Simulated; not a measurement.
**CH8GeInN: single points with varied inputs**

Aim: run CH8GeInN under a spread of inputs, and see what each costs and gives.

The runs use an electronic-structure code, Gaussian basis; the settings change from run to run.

**1. The geometry**

An earlier PBE0-D4 in a triple-zeta def2 set relaxation fixed the geometry. In takes a core potential in def2 sets; no spin-orbit term is included.

SMILES `[CH3][In]([NH2])[GeH3]`, 12 atoms, charge 0, spin multiplicity 1.

Atoms are counted from 1 here; the program's logs count them from 0.

Bond lengths: C1–In2 2.149 Å, C1–H5 1.091 Å, C1–H6 1.090 Å, C1–H7 1.091 Å, In2–N3 2.015 Å, In2–Ge4 2.594 Å, N3–H8 1.007 Å, N3–H9 1.006 Å, Ge4–H10 1.541 Å, Ge4–H11 1.542 Å, Ge4–H12 1.542 Å. Angles: In2–C1–H5 110.2°, In2–C1–H6 110.2°, In2–C1–H7 110.2°, H5–C1–H6 109.0°, H5–C1–H7 108.1°, H6–C1–H7 109.0°, C1–In2–N3 114.8°, C1–In2–Ge4 130.9°, N3–In2–Ge4 114.3°, In2–N3–H8 124.4°, In2–N3–H9 124.4°, H8–N3–H9 111.1°, In2–Ge4–H10 112.3°, In2–Ge4–H11 111.6°, In2–Ge4–H12 111.6°, H10–Ge4–H11 107.2°, H10–Ge4–H12 107.2°, H11–Ge4–H12 106.6°.

**2. r2SCANh/def2-mTZVPP**

Options: charge +1, multiplicity 2, restricted open-shell orbitals, D4 dispersion, high accuracy.

File in.yaml:

```yaml
crystal:
  periodic: [false, false, false]
  atoms:
    - {symbol: C, position_ang: [-1.704530, 0.900823, 1.176367]}
    - {symbol: In, position_ang: [-0.026372, -0.055913, 0.234184]}
    - {symbol: N, position_ang: [1.052046, -1.253799, 1.443392]}
    - {symbol: Ge, position_ang: [0.850427, 0.070905, -2.203623]}
    - {symbol: H, position_ang: [-1.611915, 1.985418, 1.100788]}
    - {symbol: H, position_ang: [-1.756335, 0.620559, 2.228945]}
    - {symbol: H, position_ang: [-2.631869, 0.604484, 0.683421]}
    - {symbol: H, position_ang: [0.848236, -1.412942, 2.416407]}
    - {symbol: H, position_ang: [1.864338, -1.772319, 1.153460]}
    - {symbol: H, position_ang: [2.086835, -0.821191, -2.426729]}
    - {symbol: H, position_ang: [-0.222052, -0.374982, -3.217475]}
    - {symbol: H, position_ang: [1.251201, 1.508946, -2.589128]}
basis:
  gaussian: {orbitals: def2-mTZVPP}
total_charge: 1
magnetization: {spin_polarized: false, initial_magnetization: 1}
hamiltonian: {xc: {name: r2SCANh}, dispersion: d4}
accuracy: high
```

On the command line:

```console
$ dft run in.yaml --threads 2 --pin off --events-out ev --progress --plain --max-ram 22528MiB --backend cpu
```

The log of the run:

```text
Functional definition: r2SCANh
  name "r2SCANh"
  cite "Bursch, Neugebauer, Ehlert & Grimme, J. Chem. Phys. 156, 134105 (2022) doi:10.1063/5.0086040"
  cite "Furness, Kaplan, Ning, Perdew & Sun, J. Phys. Chem. Lett. 11, 8208 (2020) doi:10.1021/acs.jpclett.0c02405"
  cite "Furness, Kaplan, Ning, Perdew & Sun, J. Phys. Chem. Lett. 11, 9248 (2020) doi:10.1021/acs.jpclett.0c03077"
  parent r2scan
  parameter a = 0.1
  parameter k0 = 0.174
  parameter k1 = 0.065
  parameter a1 = 4.9479
  exchange = (1 - a)*r2scan_x(k0 = k0, k1 = k1, a1 = a1) + a*exact_x
  correlation = r2scan_c
3335 factors; integrals over basis functions are off by at most 2.3e-8 eV
mean field evaluation 1: about -64318.7865 eV, gradient 1.0e2 eV
mean field evaluation 2: about -64318.8722 eV, gradient 1.0e2 eV
mean field evaluation 4: about -64334.5897 eV, gradient 4.5e1 eV
mean field evaluation 8: about -64339.8528 eV, gradient 2.1e1 eV
mean field evaluation 16: about -64341.4077 eV, gradient 8.9e-1 eV
mean field evaluation 32: about -64341.4026 eV, gradient 8.1e-1 eV
mean field evaluation 64: about -64300.0106 eV, gradient 3.8e1 eV
mean field evaluation 96: about -64341.2582 eV, gradient 5.3e-1 eV
mean field -64341.48245997 eV, -2364.5058681806 hartree, gradient 3.6e-8 eV, S^2 0.750000; 8 other end points of the search recorded, 0 dependent functions left out
reference -64341.48246338 eV, -2364.5058683060 hartree; 37, 36 occupied and 118, 119 virtual orbitals, 3335 factors
Total energy: -64341.53463763 eV, -2364.5077856743 hartree
```

It took 86 s on 2 threads of AMD EPYC 7R13, shared host; peak memory 1.4 GiB.

**3. wB97X-V/def2-SVPD**

Edit in.yaml of step 2 so:

```diff
@@ -16,6 +16,4 @@
 basis:
-  gaussian: {orbitals: def2-mTZVPP}
-total_charge: 1
-magnetization: {spin_polarized: false, initial_magnetization: 1}
-hamiltonian: {xc: {name: r2SCANh}, dispersion: d4}
-accuracy: high
+  gaussian: {orbitals: def2-SVPD}
+hamiltonian: {xc: {name: wB97X-V}}
+output: {forces: true}
```

The command is unchanged.

The log of the run (excerpt; [...] marks lines left out):

```text
Functional definition: wB97X-V
  name "wB97X-V"
  cite "Mardirossian & Head-Gordon, Phys. Chem. Chem. Phys. 16, 9904 (2014) doi:10.1039/C3CP54374A"
  cite "Becke, J. Chem. Phys. 107, 8554 (1997) doi:10.1063/1.475007"
  cite "Vydrov & Van Voorhis, J. Chem. Phys. 133, 244103 (2010) doi:10.1063/1.3521275"
[...]
      + integral(e_c_pw_opposite_spin*poly(b97_u_opposite, cos0, cos1)) + vv10(b, c)
1822 factors; integrals over basis functions are off by at most 1.3e-3 eV
623 factors; integrals over basis functions are off by at most 6.0e-6 eV
[...]
mean field -64334.41621258 eV, -2364.2461883788 hartree, gradient 1.9e-5 eV, S^2 0.000000; 0 other end points of the search recorded, 0 dependent functions left out
[...]
reference -64334.41620934 eV, -2364.2461882598 hartree; 37, 37 occupied and 137, 137 virtual orbitals, 1822 factors
Total energy: -64334.41620934 eV, -2364.2461882598 hartree
[...]
Atom 2 at     1.052046    -1.253799     1.443392 Å, force     0.008688    -0.007325     0.000652 eV/Å
Atom 3 at     0.850427     0.070905    -2.203623 Å, force    -0.002571     0.019984    -0.056512 eV/Å
Atom 4 at    -1.611915     1.985418     1.100788 Å, force    -0.013911     0.341243    -0.001924 eV/Å
Atom 5 at    -1.756335     0.620559     2.228945 Å, force    -0.044028    -0.064107     0.319523 eV/Å
Atom 6 at    -2.631869     0.604484     0.683421 Å, force    -0.312079    -0.062115    -0.124063 eV/Å
Atom 7 at     0.848236    -1.412942     2.416407 Å, force    -0.047611    -0.046289     0.255507 eV/Å
Atom 8 at     1.864338    -1.772319     1.153460 Å, force     0.218204    -0.142987    -0.065104 eV/Å
Atom 9 at     2.086835    -0.821191    -2.426729 Å, force    -0.033841     0.019285     0.021737 eV/Å
Atom 10 at    -0.222052    -0.374982    -3.217475 Å, force     0.023841     0.008745     0.024309 eV/Å
Atom 11 at     1.251201     1.508946    -2.589128 Å, force    -0.009390    -0.033188     0.011991 eV/Å
Dipole moment:    -0.092239     0.022307     0.143422 e Å
```

Wall time 17 s (2 threads of AMD EPYC 7R13, shared host); peak memory 0.85 GiB.

Largest force 0.401 eV/Å, dipole 0.83 D.

**4. revPBE/def2-TZVPD**

Set apart from the defaults: charge +1, multiplicity 2, restricted open-shell orbitals, finite nuclei, D3(BJ) with three-body dispersion.

Edit in.yaml of step 3 so:

```diff
@@ -16,4 +16,5 @@
 basis:
-  gaussian: {orbitals: def2-SVPD}
-hamiltonian: {xc: {name: wB97X-V}}
-output: {forces: true}
+  gaussian: {orbitals: def2-TZVPD, nuclear_model: gaussian}
+total_charge: 1
+magnetization: {spin_polarized: false, initial_magnetization: 1}
+hamiltonian: {xc: {name: revPBE}, dispersion: d3bjatm}
```

Same command.

The log of the run (excerpt; [...] marks lines left out):

```text
Functional definition: revPBE
  name "revPBE"
  cite "Zhang & Yang, Phys. Rev. Lett. 80, 890 (1998) doi:10.1103/PhysRevLett.80.890"
  cite "Perdew, Burke & Ernzerhof, Phys. Rev. Lett. 77, 3865 (1996) doi:10.1103/PhysRevLett.77.3865"
[...]
1565 factors; their error is unknown
[...]
mean field -64338.65164278 eV, -2364.4018375676 hartree, gradient 2.2e-5 eV, S^2 0.750000; 6 other end points of the search recorded, 0 dependent functions left out
reference -64338.65171870 eV, -2364.4018403577 hartree; 37, 36 occupied and 219, 220 virtual orbitals, 1565 factors
Total energy: -64339.16144107 eV, -2364.4205723092 hartree
```

It took 36 s on 2 threads of AMD EPYC 7R13, shared host; peak memory 0.67 GiB.

**5. SVWN5/def2-TZVP**

Set apart from the defaults: a grid of angular degree 11.

Edit in.yaml of step 4 so:

```diff
@@ -16,5 +16,4 @@
 basis:
-  gaussian: {orbitals: def2-TZVPD, nuclear_model: gaussian}
-total_charge: 1
-magnetization: {spin_polarized: false, initial_magnetization: 1}
-hamiltonian: {xc: {name: revPBE}, dispersion: d3bjatm}
+  gaussian: {orbitals: def2-TZVP, final_grid: {core_spheres: 5, valence_spheres: 4, degree: 11}}
+hamiltonian: {xc: {name: SVWN5}}
+output: {forces: true}
```

Same command.

The log of the run (excerpt; [...] marks lines left out):

```text
Functional definition: SVWN5
  name "SVWN5"
  cite "Dirac, Proc. Camb. Phil. Soc. 26, 376 (1930) doi:10.1017/S0305004100016108"
  cite "Slater, Phys. Rev. 81, 385 (1951) doi:10.1103/PhysRev.81.385"
  cite "Vosko, Wilk & Nusair, Can. J. Phys. 58, 1200 (1980) doi:10.1139/p80-159"
[...]
1433 factors; their error is unknown
[...]
mean field -64233.35616691 eV, -2360.5323002014 hartree, gradient 5.2e-5 eV, S^2 0.000000; 0 other end points of the search recorded, 0 dependent functions left out
[...]
reference -64233.35621496 eV, -2360.5323019671 hartree; 37, 37 occupied and 171, 171 virtual orbitals, 1433 factors
Total energy: -64233.35621496 eV, -2360.5323019671 hartree
Atom 0 at    -1.704530     0.900823     1.176367 Å, force     0.052107    -0.028400    -0.091106 eV/Å
Atom 1 at    -0.026372    -0.055913     0.234184 Å, force     0.057948    -0.036441    -0.023876 eV/Å
Atom 2 at     1.052046    -1.253799     1.443392 Å, force    -0.364437     0.304149    -0.092796 eV/Å
Atom 3 at     0.850427     0.070905    -2.203623 Å, force    -0.102693     0.025937     0.065918 eV/Å
Atom 4 at    -1.611915     1.985418     1.100788 Å, force     0.135564     0.169407    -0.066458 eV/Å
Atom 5 at    -1.756335     0.620559     2.228945 Å, force     0.109894    -0.151693     0.239379 eV/Å
Atom 6 at    -2.631869     0.604484     0.683421 Å, force    -0.086980    -0.119152    -0.168281 eV/Å
Atom 7 at     0.848236    -1.412942     2.416407 Å, force    -0.180835     0.025311     0.346999 eV/Å
Atom 8 at     1.864338    -1.772319     1.153460 Å, force     0.382582    -0.187127    -0.311912 eV/Å
Atom 9 at     2.086835    -0.821191    -2.426729 Å, force    -0.048808     0.035290     0.064297 eV/Å
Atom 10 at    -0.222052    -0.374982    -3.217475 Å, force     0.020579    -0.018887     0.024978 eV/Å
Atom 11 at     1.251201     1.508946    -2.589128 Å, force     0.025079    -0.018394     0.012858 eV/Å
Dipole moment:    -0.063357    -0.021335     0.211204 e Å
```

Wall time 2.2 s (2 threads of AMD EPYC 7R13, shared host).

Largest force 0.528 eV/Å, dipole 1.06 D.

**6. BLYP/x2c-TZVPPall**

This run has D3(BJ) with three-body dispersion.

Edit in.yaml of step 5 so:

```diff
@@ -16,4 +16,4 @@
 basis:
-  gaussian: {orbitals: def2-TZVP, final_grid: {core_spheres: 5, valence_spheres: 4, degree: 11}}
-hamiltonian: {xc: {name: SVWN5}}
+  gaussian: {orbitals: x2c-TZVPPall}
+hamiltonian: {xc: {name: BLYP}, dispersion: d3bjatm}
 output: {forces: true}
```

On the command line:

```console
$ dft run in.yaml --threads 2 --pin off --events-out ev --progress --plain --max-ram 22528MiB --backend cuda --devices 0, --max-vram 18GiB
```

The log of the run (excerpt; [...] marks lines left out):

```text
Functional definition: BLYP
  name "BLYP"
  cite "Becke, Phys. Rev. A 38, 3098 (1988) doi:10.1103/PhysRevA.38.3098"
  cite "Lee, Yang & Parr, Phys. Rev. B 37, 785 (1988) doi:10.1103/PhysRevB.37.785"
[...]
1740 factors; their error is unknown
[...]
mean field -219809.59584513 eV, -8077.8536550131 hartree, gradient 2.4e-5 eV, S^2 0.000000; 0 other end points of the search recorded, 0 dependent functions left out
[...]
reference -219809.59627243 eV, -8077.8536707161 hartree; 51, 51 occupied and 231, 231 virtual orbitals, 1740 factors
Total energy: -219810.09108034 eV, -8077.8718545716 hartree
Relativity: scalar
Atom 0 at    -1.704530     0.900823     1.176367 Å, force    -0.321248     0.176872     0.198977 eV/Å
Atom 1 at    -0.026372    -0.055913     0.234184 Å, force    -0.064601     0.186456    -0.425471 eV/Å
Atom 2 at     1.052046    -1.253799     1.443392 Å, force     0.139392    -0.150292     0.143543 eV/Å
Atom 3 at     0.850427     0.070905    -2.203623 Å, force     0.037942    -0.012633    -0.051324 eV/Å
Atom 4 at    -1.611915     1.985418     1.100788 Å, force     0.020429     0.130432    -0.012825 eV/Å
Atom 5 at    -1.756335     0.620559     2.228945 Å, force    -0.004755    -0.036704     0.133604 eV/Å
Atom 6 at    -2.631869     0.604484     0.683421 Å, force    -0.107972    -0.042212    -0.065304 eV/Å
Atom 7 at     0.848236    -1.412942     2.416407 Å, force    -0.054721    -0.071628     0.350261 eV/Å
Atom 8 at     1.864338    -1.772319     1.153460 Å, force     0.288505    -0.191279    -0.080460 eV/Å
Atom 9 at     2.086835    -0.821191    -2.426729 Å, force     0.083830    -0.048721    -0.049810 eV/Å
Atom 10 at    -0.222052    -0.374982    -3.217475 Å, force    -0.048345    -0.021477    -0.088131 eV/Å
Atom 11 at     1.251201     1.508946    -2.589128 Å, force     0.031544     0.081187    -0.053061 eV/Å
Dipole moment:    -0.078983    -0.017492     0.236400 e Å
```

Wall time 3 s (1 × H100 (card shared with other runs) with 2 threads of AMD EPYC 7R13, shared host); peak host memory 0.87 GiB.

Largest force 0.469 eV/Å, dipole 1.20 D.

[end of part 1 of 2]
